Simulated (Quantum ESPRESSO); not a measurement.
# Ti3S2 (P1) in Quantum ESPRESSO: single point with PBE+D2

Aim: the single point of Ti3S2 with PBE+D2.

All numbers are computed with Quantum ESPRESSO 7.5; they aren't measurements. Logs are shortened: lines on timing, memory, paths and dates and some standing lists are left out, and cuts for length are marked.

## 1. Starting point

The typed cell holds 5 atoms: a = 4.505 Å, b = 4.505 Å, c = 4.505 Å, α = 74.06°, β = 74.06°, γ = 74.06°.

The cell comes from a database or a generator and needn't be the stable form of this composition.

## 2. Single point, PBE+D2

Input file run.py:

```python
import numpy as np
from ase.calculators.espresso import Espresso, EspressoProfile
from ase.io import read

atoms = read('POSCAR')

input_data = {
    'control': {'calculation': 'scf', 'prefix': 'pwscf', 'outdir': './tmp', 'tprnfor': True, 'tstress': True, 'disk_io': 'nowf'},
    'system': {'ecutwfc': 90.0, 'nbnd': 33, 'occupations': 'smearing', 'smearing': 'mv', 'degauss': 0.00367493, 'vdw_corr': 'grimme-d2', 'tot_charge': 0.5},
    'electrons': {'conv_thr': 1e-09, 'electron_maxstep': 120, 'mixing_beta': 0.2, 'mixing_ndim': 2},
}
pseudopotentials = {'Ti': 'Ti.upf', 'S': 'S.upf'}
profile = EspressoProfile(command='pw.x', pseudo_dir='pseudo')
dft = Espresso(profile=profile, input_data=input_data, pseudopotentials=pseudopotentials, kpts=(5, 5, 5), koffset=(0, 0, 0))
atoms.calc = dft

print(f'energy {atoms.get_potential_energy():.8f} eV')
print('forces (eV/A)')
print(np.round(atoms.get_forces(), 6))
print('stress (eV/A^3, Voigt)')
print(np.round(atoms.get_stress(), 8))
print(f'Fermi level {dft.get_fermi_level():.4f} eV')
```

Input file POSCAR:

```
Ti3S2
1.0
    2.7131139200      1.5664170500      3.2376184000
   -2.7131139200      1.5664170500      3.2376184000
    0.0000000000     -3.1328341100      3.2376184000
Ti S
3 2
Direct
    0.3775216700      0.6809847200      0.0376980200
    0.7062116700      0.0166397200      0.3733530200
    0.0418666700      0.3522947200      0.7020430200
    0.7693609900      0.8072014200      0.7756139700
    0.1050389900      0.1428794200      0.1112919700
```

Potentials or basis: PseudoDojo 0.5 SR PBE stringent.

Started as:

```
$ OMP_NUM_THREADS=1 python run.py
```

Standard output:

```text
energy -5447.99483536 eV
forces (eV/A)
[[-0.087917 -5.735495 -4.767159]
 [-7.169275  3.80556  -8.557161]
 [-1.157041  8.108392 -6.725122]
 [ 4.311028 -3.36848   9.982596]
 [ 4.103206 -2.809977 10.066846]]
stress (eV/A^3, Voigt)
[-0.13361856 -0.41992673 -0.01525152  0.05917067 -0.0841721   0.06257244]
Fermi level 12.1176 eV
```

espresso.pwi:

```text
&CONTROL
   calculation      = 'scf'
   tstress          = .true.
   tprnfor          = .true.
   outdir           = './tmp'
   prefix           = 'pwscf'
   disk_io          = 'nowf'
   pseudo_dir       = 'pseudo'
/
&SYSTEM
   nbnd             = 33
   tot_charge       = 0.5
   ecutwfc          = 90.0
   occupations      = 'smearing'
   degauss          = 0.00367493
   smearing         = 'mv'
   vdw_corr         = 'grimme-d2'
   ntyp             = 2
   nat              = 5
   ibrav            = 0
/
&ELECTRONS
   electron_maxstep = 120
   conv_thr         = 1e-09
   mixing_beta      = 0.2
   mixing_ndim      = 2
/
&IONS
/
&CELL
/
&FCP
/
&RISM
/
ATOMIC_SPECIES
Ti 47.867 Ti.upf
S 32.06 S.upf

K_POINTS automatic
5 5 5  0 0 0

CELL_PARAMETERS angstrom
2.71311392000000 1.56641705000000 3.23761840000000
-2.71311392000000 1.56641705000000 3.23761840000000
0.00000000000000 -3.13283411000000 3.23761840000000

ATOMIC_POSITIONS angstrom
Ti -0.8233298252 1.5399608139 3.5490915680  
Ti 1.8708872564 -0.0373663342 3.5490915680  
Ti -0.8422266636 -1.5819631980 3.5490915680  
S -0.1026653974 0.0396843380 7.6154495279  
S -0.1026653974 0.0396843446 1.1629861358
```

espresso.pwo:

```text
This program is part of the open-source Quantum ESPRESSO suite
     for quantum simulation of materials; please cite
         "P. Giannozzi et al., J. Phys.:Condens. Matter 21 395502 (2009);
         "P. Giannozzi et al., J. Phys.:Condens. Matter 29 465901 (2017);
         "P. Giannozzi et al., J. Chem. Phys. 152 154105 (2020);
     in publications or presentations arising from this work. More details at

Warning: card &CELL ignored
Warning: card &FCP ignored
Warning: card &RISM ignored

     G-vector sticks info
     --------------------
     sticks:   dense  smooth     PW     G-vecs:    dense   smooth      PW
     Sum        1991    1991    561                64183    64183    9619

     Using Slab Decomposition

     bravais-lattice index     =            0
     lattice parameter (alat)  =       8.5136  a.u.
     unit-cell volume          =     557.1202 (a.u.)^3
     number of atoms/cell      =            5
     number of atomic types    =            2
     number of electrons       =        47.50
     number of Kohn-Sham states=           33
     kinetic-energy cutoff     =      90.0000  Ry
     charge density cutoff     =     360.0000  Ry
     scf convergence threshold =      1.0E-09
     mixing beta               =       0.2000
     number of iterations used =            2  plain     mixing
     Exchange-correlation= PBE
                           (   1   4   3   4   0   0   0)

     celldm(1)=   8.513593  celldm(2)=   0.000000  celldm(3)=   0.000000
     celldm(4)=   0.000000  celldm(5)=   0.000000  celldm(6)=   0.000000

     crystal axes: (cart. coord. in units of alat)
               a(1) = (   0.602218   0.347691   0.718640 )
               a(2) = (  -0.602218   0.347691   0.718640 )
               a(3) = (   0.000000  -0.695382   0.718640 )

     reciprocal axes: (cart. coord. in units 2 pi/alat)
               b(1) = (  0.830264  0.479353  0.463839 )
               b(2) = ( -0.830264  0.479353  0.463839 )
               b(3) = ( -0.000000 -0.958706  0.463839 )

     PseudoPot. # 1 for Ti read from file:
     Ti.upf
     Pseudo is Norm-conserving + core correction, Zval = 12.0
     Generated using ONCVPSP code by D. R. Hamann
     Using radial grid of 1586 points,  6 beta functions with:
                l(1) =   0
                l(2) =   0
                l(3) =   1
                l(4) =   1
                l(5) =   2
                l(6) =   2

     PseudoPot. # 2 for S  read from file:
     S.upf
     Pseudo is Norm-conserving + core correction, Zval =  6.0
     Generated using ONCVPSP code by D. R. Hamann
     Using radial grid of 1148 points,  6 beta functions with:
                l(1) =   0
                l(2) =   0
                l(3) =   1
                l(4) =   1
                l(5) =   2
                l(6) =   2

     atomic species   valence    mass     pseudopotential
     Ti               12.00    47.86700     Ti( 1.00)
     S                 6.00    32.06000     S ( 1.00)

     No symmetry found

   Cartesian axes

     site n.     atom                  positions (alat units)
         1        Ti     tau(   1) = (  -0.1827510   0.3418186   0.7877768  )
         2        Ti     tau(   2) = (   0.4152729  -0.0082940   0.7877768  )
         3        Ti     tau(   3) = (  -0.1869455  -0.3511417   0.7877768  )
         4        S      tau(   4) = (  -0.0227882   0.0088086   1.6903690  )
         5        S      tau(   5) = (  -0.0227882   0.0088086   0.2581431  )

     -------------------------------------------------
     Parameters for Dispersion (Grimme-D2) Correction:
     -------------------------------------------------
       atom      VdW radius       C_6

        Ti         2.952        374.666
        S          3.180        193.230

     number of k points=    63  Marzari-Vanderbilt smearing, width (Ry)=  0.0037
                       cart. coord. in units 2pi/alat
        k(    1) = (   0.0000000   0.0000000   0.0000000), wk =   0.0160000
        k(    2) = (  -0.0000000  -0.1917412   0.0927678), wk =   0.0320000
        k(    3) = (  -0.0000000  -0.3834823   0.1855355), wk =   0.0320000
        k(    4) = (  -0.1660527  -0.0958706   0.1855355), wk =   0.0320000
        k(    5) = (  -0.1660527  -0.2876117   0.2783033), wk =   0.0320000
        k(    6) = (  -0.1660527   0.4793529  -0.0927678), wk =   0.0320000
[... 55 lines left out ...]
        k(   62) = (  -0.6642109  -0.3834823   0.1855355), wk =   0.0320000
        k(   63) = (   0.6642109  -0.3834823   0.1855355), wk =   0.0320000

     Dense  grid:    64183 G-vectors     FFT dimensions: (  54,  54,  54)

     Initial potential from superposition of free atoms

     starting charge      47.9952, renormalised to      47.5000
     Starting wfcs are   38 randomized atomic wfcs

     Self-consistent Calculation

     iteration #  1     ecut=    90.00 Ry     beta= 0.20
     Davidson diagonalization with overlap
     ethr =  1.00E-02,  avg # of iterations =  3.0

     total energy              =    -400.37892045 Ry
     estimated scf accuracy    <       0.68449371 Ry

     iteration #  2     ecut=    90.00 Ry     beta= 0.20
     Davidson diagonalization with overlap
     ethr =  1.44E-03,  avg # of iterations =  2.6

     total energy              =    -400.40467842 Ry
     estimated scf accuracy    <       0.40934736 Ry

     iteration #  3     ecut=    90.00 Ry     beta= 0.20
     Davidson diagonalization with overlap
     ethr =  8.62E-04,  avg # of iterations =  1.8

     total energy              =    -400.40072345 Ry
     estimated scf accuracy    <       0.13928375 Ry

     iteration #  4     ecut=    90.00 Ry     beta= 0.20
     Davidson diagonalization with overlap
     ethr =  2.93E-04,  avg # of iterations =  2.5

     total energy              =    -400.41536962 Ry
     estimated scf accuracy    <       0.03086800 Ry

     iteration #  5     ecut=    90.00 Ry     beta= 0.20
     Davidson diagonalization with overlap
     ethr =  6.50E-05,  avg # of iterations =  7.2
[... 106 lines left out ...]
     total energy              =    -400.42026986 Ry
     estimated scf accuracy    <       0.00000001 Ry

     iteration # 21     ecut=    90.00 Ry     beta= 0.20
     Davidson diagonalization with overlap
     ethr =  2.64E-11,  avg # of iterations =  2.3

     total energy              =    -400.42026986 Ry
     estimated scf accuracy    <          6.9E-09 Ry

     iteration # 22     ecut=    90.00 Ry     beta= 0.20
     Davidson diagonalization with overlap
     ethr =  1.44E-11,  avg # of iterations =  1.8

     total energy              =    -400.42026986 Ry
     estimated scf accuracy    <          2.4E-09 Ry

     iteration # 23     ecut=    90.00 Ry     beta= 0.20
     Davidson diagonalization with overlap
     ethr =  5.04E-12,  avg # of iterations =  1.9

     End of self-consistent calculation

          k = 0.0000 0.0000 0.0000 (  8041 PWs)   bands (ev):

   -44.5978 -44.4748 -44.2978 -21.2737 -21.1558 -21.0511 -20.9854 -20.8947
   -20.8238 -20.7899 -20.6766 -20.5219  -2.8135  -1.1661   6.2495   6.5244
     6.7695   6.9903   7.6711   7.7518  10.3885  11.4226  11.7433  11.9735
    12.7473  12.7725  13.5650  13.8713  13.9101  14.1754  14.6100  15.3121
    16.2638

          k =-0.0000-0.1917 0.0928 (  8043 PWs)   bands (ev):

   -44.5965 -44.4750 -44.2987 -21.2856 -21.1325 -21.0585 -20.9948 -20.8849
   -20.8354 -20.7776 -20.6875 -20.5224  -2.6339  -1.2538   6.1479   6.3479
     6.7046   6.9768   7.7135   7.7896  10.6027  11.4930  11.6968  11.9467
    12.5125  12.7673  13.3665  13.8885  13.9681  14.3795  14.6917  15.2394
    15.5999

          k =-0.0000-0.3835 0.1855 (  8037 PWs)   bands (ev):

   -44.5945 -44.4753 -44.3003 -21.2630 -21.1719 -21.0320 -21.0120 -20.8769
   -20.8601 -20.7502 -20.7002 -20.5234  -2.2419  -1.4936   5.7613   6.1315
     6.7402   7.0513   7.6739   8.0532  10.7215  11.3321  11.4857  12.0883
    12.5873  12.8645  13.2472  13.6013  13.9364  14.2716  14.7251  14.9134
    15.5255

          k =-0.1661-0.0959 0.1855 (  8036 PWs)   bands (ev):

   -44.5961 -44.4753 -44.2987 -21.2942 -21.1548 -21.0420 -20.9823 -20.8907
   -20.8252 -20.7750 -20.6896 -20.5299  -2.5685  -1.2605   6.1269   6.3414
     6.4245   7.2513   7.6202   7.8216  10.7937  11.3484  11.7615  11.9149
    12.3564  13.0061  13.3640  13.5578  13.9509  14.5350  14.6041  15.1583
    15.5741
[... 451 lines left out ...]
   -44.5933 -44.4757 -44.3008 -21.2655 -21.1795 -21.0554 -20.9873 -20.9161
   -20.8253 -20.7460 -20.7079 -20.5200  -1.8396  -1.7325   5.6104   5.7934
     6.4578   7.4431   7.7897   8.2970  11.2244  11.2992  11.5059  11.9599
    12.3879  12.6757  12.9683  13.4386  13.7383  14.2478  14.6897  15.1648
    15.2777

          k =-0.6642-0.3835 0.1855 (  8059 PWs)   bands (ev):

   -44.5942 -44.4756 -44.2996 -21.2978 -21.1887 -21.0524 -20.9545 -20.9228
   -20.8243 -20.7463 -20.6985 -20.5253  -1.9746  -1.4518   5.2841   6.1020
     6.5026   7.5848   7.6861   8.2418  11.0992  11.4105  11.6787  11.8113
    12.1887  12.3549  13.0865  13.2105  13.7902  14.1103  14.6005  15.0652
    15.3144

          k = 0.6642-0.3835 0.1855 (  8059 PWs)   bands (ev):

   -44.5943 -44.4755 -44.2997 -21.2921 -21.1947 -21.0386 -20.9654 -20.9271
   -20.8300 -20.7512 -20.6874 -20.5243  -1.9747  -1.4521   5.2939   6.1229
     6.4983   7.4945   7.6470   8.3687  11.1145  11.3628  11.5554  11.8411
    12.1978  12.4552  13.0008  13.2862  13.8323  14.1758  14.4966  15.1213
    15.3210

     the Fermi energy is    12.1176 ev

!    total energy              =    -400.42026986 Ry
     estimated scf accuracy    <          9.4E-10 Ry
     smearing contrib. (-TS)   =       0.00003994 Ry
     internal energy E=F+TS    =    -400.42030980 Ry

     The total energy is F=E-TS. E is the sum of the following terms:
     one-electron contribution =    -159.84876158 Ry
     hartree contribution      =      98.01488241 Ry
     xc contribution           =     -65.65189132 Ry
     ewald contribution        =    -272.82364783 Ry
     Dispersion Correction     =      -0.11089147 Ry

     convergence has been achieved in  23 iterations

     Forces acting on atoms (cartesian axes, Ry/au):

     atom    1 type  1   force =    -0.00341944   -0.22307524   -0.18541298
     atom    2 type  1   force =    -0.27884044    0.14801273   -0.33282061
     atom    3 type  1   force =    -0.04500172    0.31536625   -0.26156564
     atom    4 type  2   force =     0.16767229   -0.13101301    0.38826121
     atom    5 type  2   force =     0.15958931   -0.10929073    0.39153802

     Total force =     0.922616     Total SCF correction =     0.000064

     Computing stress (Cartesian axis) and pressure

          total   stress  (Ry/bohr**3)                   (kbar)     P=      303.77
   0.00145529  -0.00068150   0.00091675          214.08     -100.25      134.86
  -0.00068150   0.00457358  -0.00064445         -100.25      672.80      -94.80
   0.00091675  -0.00064445   0.00016611          134.86      -94.80       24.44

=------------------------------------------------------------------------------=
   JOB DONE.
=------------------------------------------------------------------------------=
```

It took 4.7 min on 1 thread of AMD EPYC 9R14 (Zen 4), shared host; peak memory 0.36 GiB.

What came out:

```
Free energy            : -5447.9953 eV
Pressure               : 30.4 GPa
Largest force          : 11.794 eV/Å
Band gap on the k mesh : none (metal or under the smearing width)
```

Forces on the atoms (eV/Å):
```
Ti  -0.088 -5.735 -4.767
Ti  -7.169  3.806 -8.557
Ti  -1.157  8.108 -6.725
S    4.311 -3.368  9.983
S    4.103 -2.810 10.067
```

Caveat: the pressure on the cell as given is tens of GPa; pairwise dispersion overbinds metals, which lowers pressure and volume; forces of over 1 eV/Å show positions far from the minimum, so gaps and moduli don't describe the material at rest.
